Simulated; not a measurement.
**CH₃Ga (triplet): correlated methods under varied settings at distance C1–Ga2 = 3.097 Å**

What do other methods and options give for CH₃Ga (triplet) at this geometry, and how long do they take?

Program: an electronic-structure code, Gaussian basis. Level of theory: the settings change from run to run. These are calculated values, not measurements.

24 further runs of the same task are left out: 4 for a known fault of the program, 1 for a mislabelled method, 15 that didn't finish, 4 set aside as unsound or not needed.

**1. The geometry**

The geometry derives from a PBE0/def2-TZVP stationary point (not a proven minimum). One bond is set to the value named and the two fragments are kept rigid. No spin-orbit coupling is included. The filled d shell of Ga may be among the frozen orbitals whatever the setting's name suggests; the logs give the count.

5 atoms, charge 0, spin multiplicity 3.

Atoms are counted from 1 here; the program's logs count them from 0.

Bond lengths: C1–H3 1.090 Å, C1–H4 1.087 Å, Ga2–H5 1.596 Å. Angles: H3–C1–H4 113.7°.

Coordinates:

| atom | x (Å) | y (Å) | z (Å) |
| --- | --- | --- | --- |
| C1 | 0.00000 | 0.14122 | 2.57585 |
| Ga2 | 0.00000 | -0.04827 | -0.51534 |
| H3 | 0.00000 | 1.09187 | 3.10866 |
| H4 | 0.00000 | -0.72690 | 3.22973 |
| H5 | 0.00000 | 1.29108 | -1.38421 |

**2. MP2 on ROHF/def2-SVP**

in.yaml reads:

```yaml
crystal:
  periodic: [false, false, false]
  atoms:
    - {symbol: C, position_ang: [0.000000, 0.141223, 2.575854]}
    - {symbol: Ga, position_ang: [0.000000, -0.048268, -0.515344]}
    - {symbol: H, position_ang: [0.000000, 1.091872, 3.108659]}
    - {symbol: H, position_ang: [0.000000, -0.726904, 3.229727]}
    - {symbol: H, position_ang: [0.000000, 1.291081, -1.384212]}
basis:
  gaussian: {orbitals: def2-SVP}
magnetization: {spin_polarized: false, initial_magnetization: 2}
correlation: {method: mp2, electrons: valence}
output: {forces: true}
```

The run is started by

```bash
$ dft run in.yaml --threads 1 --pin off --events-out ev --progress --plain --max-ram 2393MiB
```

Log (excerpt; [...] marks lines left out):

```text
Functional definition: HF
  name "HF"
  cite "Fock, Z. Phys. 61, 126 (1930) doi:10.1007/BF01340294"
  parent pbe
[...]
627 factors; integrals over basis functions are off by at most 1.3e-3 eV
[...]
mean field -53400.44720518 eV, -1962.4302386674 hartree, gradient 2.7e-6 eV, S^2 2.000000; 3 other end points of the search recorded, 0 dependent functions left out
[...]
10 core orbitals not correlated: weight in the atoms' cores, before any rotation towards them, 1.000 or more for the frozen orbitals, at most 0.000 for the correlated occupied ones
reference -53400.44720518 eV, -1962.4302386674 hartree; 11, 9 occupied and 40, 42 virtual orbitals, 627 factors
second order -8.02519811 eV of doubles, -0.08173505 eV of singles
[...]
Total energy: -53408.55413835 eV, -1962.7281629660 hartree
Atom 0 at     0.000000     0.141223     2.575854 Å, force     0.000000     0.150071     0.976154 eV/Å
Atom 1 at     0.000000    -0.048268    -0.515344 Å, force     0.000000    -0.592568     0.522195 eV/Å
Atom 2 at     0.000000     1.091872     3.108659 Å, force     0.000000     0.561234    -0.649074 eV/Å
Atom 3 at     0.000000    -0.726904     3.229727 Å, force    -0.000000    -0.684348    -0.562926 eV/Å
Atom 4 at     0.000000     1.291081    -1.384212 Å, force    -0.000000     0.565611    -0.286348 eV/Å
Dipole moment:     0.000000     0.047411     0.085080 e Å
```

It took 6 s on 1 thread of Intel Xeon Platinum 8488C, shared host.

**3. HF/cc-pVDZ**

in.yaml, as its differences from that of step 2:

```diff
@@ -9,5 +9,5 @@
 basis:
-  gaussian: {orbitals: def2-SVP}
+  gaussian: {orbitals: cc-pVDZ}
 magnetization: {spin_polarized: false, initial_magnetization: 2}
-correlation: {method: mp2, electrons: valence}
-output: {forces: true}
+hamiltonian: {xc: hf}
+output: {orbitals: {seedname: orbitals}}
```

Same command.

Log:

```text
Functional definition: HF
  name "HF"
  cite "Fock, Z. Phys. 61, 126 (1930) doi:10.1007/BF01340294"
  parent pbe
  exchange = exact_x
  correlation = 0
584 factors; integrals over basis functions are off by at most 1.4e-3 eV
mean field evaluation 1: about -53403.5397 eV, gradient 2.0e1 eV
mean field evaluation 2: about -53403.5632 eV, gradient 2.0e1 eV
mean field evaluation 4: about -53405.3122 eV, gradient 9.3e0 eV
mean field evaluation 8: about -53406.5376 eV, gradient 2.2e0 eV
mean field evaluation 16: about -53407.2340 eV, gradient 9.6e-2 eV
mean field evaluation 32: about -53404.0675 eV, gradient 1.4e0 eV
mean field -53407.23405839 eV, -1962.6796509223 hartree, gradient 3.9e-5 eV, S^2 2.000000; 0 other end points of the search recorded, 0 dependent functions left out
reference -53407.23405839 eV, -1962.6796509223 hartree; 21, 19 occupied and 35, 37 virtual orbitals, 584 factors
Total energy: -53407.23405839 eV, -1962.6796509223 hartree
```

Wall time 1.4 s (1 thread of Intel Xeon Platinum 8488C, shared host).

**4. CISDT/STO-3G**

in.yaml, as its differences from that of step 3:

```diff
@@ -9,5 +9,4 @@
 basis:
-  gaussian: {orbitals: cc-pVDZ}
+  gaussian: {orbitals: STO-3G, point_charges: [{charge: 0.50, position_ang: [3.867, -0.542, 0.882]}]}
 magnetization: {spin_polarized: false, initial_magnetization: 2}
-hamiltonian: {xc: hf}
-output: {orbitals: {seedname: orbitals}}
+correlation: {active_space: {ras: {orbitals: [9, 2, 5], electrons: 20, max_holes: 3, max_particles: 3}, fixed_orbitals: true}}
```

Launched as before.

Log (excerpt; [...] marks lines left out):

```text
Functional definition: HF
  name "HF"
  cite "Fock, Z. Phys. 61, 126 (1930) doi:10.1007/BF01340294"
  parent pbe
[...]
274 factors; integrals over basis functions are off by at most 5.4e-5 eV
[...]
mean field -52787.27184085 eV, -1939.8964596532 hartree, gradient 2.4e-6 eV, S^2 2.000000; 13 other end points of the search recorded, 0 dependent functions left out
reference -52787.27184085 eV, -1939.8964596532 hartree; 21, 19 occupied and 5, 7 virtual orbitals, 274 factors
state -52790.78492746 eV, -1940.0255632049 hartree
Total energy: -52790.78492746 eV, -1940.0255632049 hartree
```

Wall time 10 s (1 thread of Intel Xeon Platinum 8488C, shared host).

From the report: 279,916 determinants.

**5. CCSD(T) on UHF/6-31G**

in.yaml reads:

```yaml
crystal:
  periodic: [false, false, false]
  atoms:
    - {symbol: C, position_ang: [0.000000, 0.141223, 2.575854]}
    - {symbol: Ga, position_ang: [0.000000, -0.048268, -0.515344]}
    - {symbol: H, position_ang: [0.000000, 1.091872, 3.108659]}
    - {symbol: H, position_ang: [0.000000, -0.726904, 3.229727]}
    - {symbol: H, position_ang: [0.000000, 1.291081, -1.384212]}
basis:
  gaussian: {orbitals: 6-31G}
magnetization: {spin_polarized: true, initial_magnetization: 2}
correlation: {method: ccsd_t, electrons: outside_noble_gas, diis_vectors: 4}
accuracy: high
output: {forces: true}
```

Launched as before.

Log (excerpt; [...] marks lines left out):

```text
Functional definition: HF
  name "HF"
  cite "Fock, Z. Phys. 61, 126 (1930) doi:10.1007/BF01340294"
  parent pbe
[...]
807 factors; integrals over basis functions are off by at most 7.9e-9 eV
[...]
mean field -53398.90004048 eV, -1962.3733814132 hartree, gradient 1.6e-8 eV, S^2 2.195342; 15 other end points of the search recorded, 0 dependent functions left out
determinant -53398.90004048 eV, -1962.3733814132 hartree, with singles and doubles -53402.07313970 eV, -1962.4899906588 hartree
determinant -53397.07341385 eV, -1962.3062541225 hartree, with singles and doubles -53399.95365068 eV, -1962.4121008739 hartree
determinant -53397.02566415 eV, -1962.3044993536 hartree, with singles and doubles -53401.09670131 eV, -1962.4541072097 hartree
determinant -53396.92318902 eV, -1962.3007334620 hartree, with singles and doubles -53400.00553969 eV, -1962.4140077599 hartree
[...]
reference -53398.90004048 eV, -1962.3733814132 hartree; 6, 4 occupied and 23, 25 virtual orbitals, 807 factors
second order -2.28559280 eV of doubles, -0.00000000 eV of singles
cycle   1  -3.17258873 eV  change    5.1e-4 eV  update   3.7e-3
[...]
cycle  32  -3.17977981 eV  change   4.5e-10 eV  update  3.7e-10
perturbative correction -0.04793550 eV, -0.0017615970 hartree
[...]
Total energy: -53402.12775579 eV, -1962.4919977629 hartree
Atom 0 at     0.000000     0.141223     2.575854 Å, force    -0.000000     0.092144     0.236472 eV/Å
Atom 1 at     0.000000    -0.048268    -0.515344 Å, force     0.000000    -1.012389     1.361494 eV/Å
Atom 2 at     0.000000     1.091872     3.108659 Å, force     0.000000     0.681206    -0.544508 eV/Å
Atom 3 at     0.000000    -0.726904     3.229727 Å, force     0.000000    -0.787510    -0.445624 eV/Å
Atom 4 at     0.000000     1.291081    -1.384212 Å, force     0.000000     1.026550    -0.607834 eV/Å
Dipole moment:    -0.000000     0.020751     0.004340 e Å
```

Wall time 21 s (1 thread of Intel Xeon Platinum 8488C, shared host).

From the report: ⟨S²⟩ of the determinant 2.195 (pure triplet: 2.00); correlation -3.2277 eV; T1 0.033; largest double amplitude 0.07.

**6. BCCD on UHF/cc-pVDZ**

in.yaml, as its differences from that of step 5:

```diff
@@ -9,6 +9,4 @@
 basis:
-  gaussian: {orbitals: 6-31G}
+  gaussian: {orbitals: cc-pVDZ}
 magnetization: {spin_polarized: true, initial_magnetization: 2}
-correlation: {method: ccsd_t, electrons: outside_noble_gas, diis_vectors: 4}
-accuracy: high
-output: {forces: true}
+correlation: {method: bccd, electrons: outside_noble_gas}
```

Same command.

Log (excerpt; [...] marks lines left out):

```text
Functional definition: HF
  name "HF"
  cite "Fock, Z. Phys. 61, 126 (1930) doi:10.1007/BF01340294"
  parent pbe
[...]
584 factors; integrals over basis functions are off by at most 1.4e-3 eV
[...]
mean field -53407.51099008 eV, -1962.6898279744 hartree, gradient 1.5e-6 eV, S^2 2.213832; 15 other end points of the search recorded, 0 dependent functions left out
determinant -53407.51099008 eV, -1962.6898279744 hartree, with singles and doubles -53412.54611213 eV, -1962.8748652967 hartree
determinant -53405.79174409 eV, -1962.6266468495 hartree, with singles and doubles -53410.57036500 eV, -1962.8022579290 hartree
determinant -53405.71783958 eV, -1962.6239309088 hartree, with singles and doubles -53411.50835169 eV, -1962.8367283040 hartree
determinant -53405.47687252 eV, -1962.6150755328 hartree, with singles and doubles -53410.28543539 eV, -1962.7917869589 hartree
[...]
determinant -53405.05096299 eV, -1962.5994236461 hartree, with singles and doubles -53409.76350762 eV, -1962.7726064672 hartree
determinant -53404.96826243 eV, -1962.5963844566 hartree, with singles and doubles -53409.87243350 eV, -1962.7766094192 hartree
determinant -53404.42674068 eV, -1962.5764838995 hartree, with singles and doubles -53409.59800449 eV, -1962.7665243392 hartree
determinant -53404.30135961 eV, -1962.5718762300 hartree, with singles and doubles -53409.23022465 eV, -1962.7530086793 hartree
15 core orbitals not correlated: weight in the atoms' cores, before any rotation towards them, 0.999 or more for the frozen orbitals, at most 0.001 for the correlated occupied ones
reference -53407.51099008 eV, -1962.6898279744 hartree; 6, 4 occupied and 35, 37 virtual orbitals, 584 factors
second order -3.90054272 eV of doubles, -0.00000000 eV of singles
cycle   1  -5.03645268 eV  change   -1.3e-3 eV  update   1.1e-2
[...]
cycle  12  -5.02788562 eV  change    9.3e-7 eV  update   1.1e-5
Total energy: -53412.53887570 eV, -1962.8745993629 hartree
```

Run time: 21 s. Hardware: 1 thread of Intel Xeon Platinum 8488C, shared host.

From the report: ⟨S²⟩ of the determinant 2.214 (pure triplet: 2.00); correlation -5.0279 eV; largest double amplitude 0.07.

**7. NEVPT2(2,3)/cc-pVDZ**

in.yaml, as its differences from that of step 6:

```diff
@@ -10,3 +10,4 @@
   gaussian: {orbitals: cc-pVDZ}
-magnetization: {spin_polarized: true, initial_magnetization: 2}
-correlation: {method: bccd, electrons: outside_noble_gas}
+magnetization: {spin_polarized: false, initial_magnetization: 2}
+correlation: {method: sc_nevpt2, electrons: outside_noble_gas, active_space: {window: {electrons: 2, orbitals: 3}}}
+accuracy: high
```

The command is unchanged.

Log (excerpt; [...] marks lines left out):

```text
Functional definition: HF
  name "HF"
  cite "Fock, Z. Phys. 61, 126 (1930) doi:10.1007/BF01340294"
  parent pbe
[...]
1171 factors; integrals over basis functions are off by at most 4.7e-9 eV
[...]
mean field -53407.23412401 eV, -1962.6796533339 hartree, gradient 1.6e-8 eV, S^2 2.000000; 3 other end points of the search recorded, 0 dependent functions left out
reference -53407.23412401 eV, -1962.6796533339 hartree; 21, 19 occupied and 35, 37 virtual orbitals, 1171 factors
state -53407.23412401 eV, -1962.6796533339 hartree
state -53407.23412401 eV, -1962.6796533339 hartree; corrected -53411.33390283 eV, -1962.8303174264 hartree
WARN: 1 active orbitals are nearly empty or full. The corrections depend on them more than the energy does, and are more stable in an active space without them
Total energy: -53411.33390283 eV, -1962.8303174264 hartree
```

It took 10 s on 1 thread of Intel Xeon Platinum 8488C, shared host.

From the report: 4 determinants; active occupations 1.00, 1.00, 0.00. The report marks this result as in doubt.

**8. All runs side by side**

Where basis and cores are those of an earlier UCCSDT(Q)/cc-pVDZ run (-53412.6951 eV), and the state is the same kind, the miss against it is given. † marks a result that the program doubts.

```
                               level         correlated  functions  energy (eV)  from UCCSDT(Q) (meV)   time
                MP2 on ROHF/def2-SVP            valence         61  -53408.5541                          6 s
                          HF/cc-pVDZ                            56  -53407.2341                5461.0  1.4 s
CISDT/STO-3G (beside a point charge)            valence         26  -52790.7849                         10 s
                CCSD(T) on UHF/6-31G  outside noble gas         44  -53402.1278                         21 s
                 BCCD on UHF/cc-pVDZ  outside noble gas         56  -53412.5389                 156.2   21 s
               NEVPT2(2,3)/cc-pVDZ †  outside noble gas         56  -53411.3339                1361.2   10 s
```

**9. Outcome**

| quantity | value |
| --- | --- |
| runs | 6 |
| quickest | HF/cc-pVDZ, 1.4 s |
| slowest | CCSD(T) on UHF/6-31G, 21 s |

What this shows: Total energies in different bases, with other cores or another treatment of relativity can't be set against each other. CCSD(T) on UHF/6-31G took 15 times as long as HF/cc-pVDZ; the jobs differ in more than the method. Among the correlated runs with a miss given, it spans +156 to +1361 meV. Hartree-Fock, CASSCF and CASCI lack dynamic correlation by design.
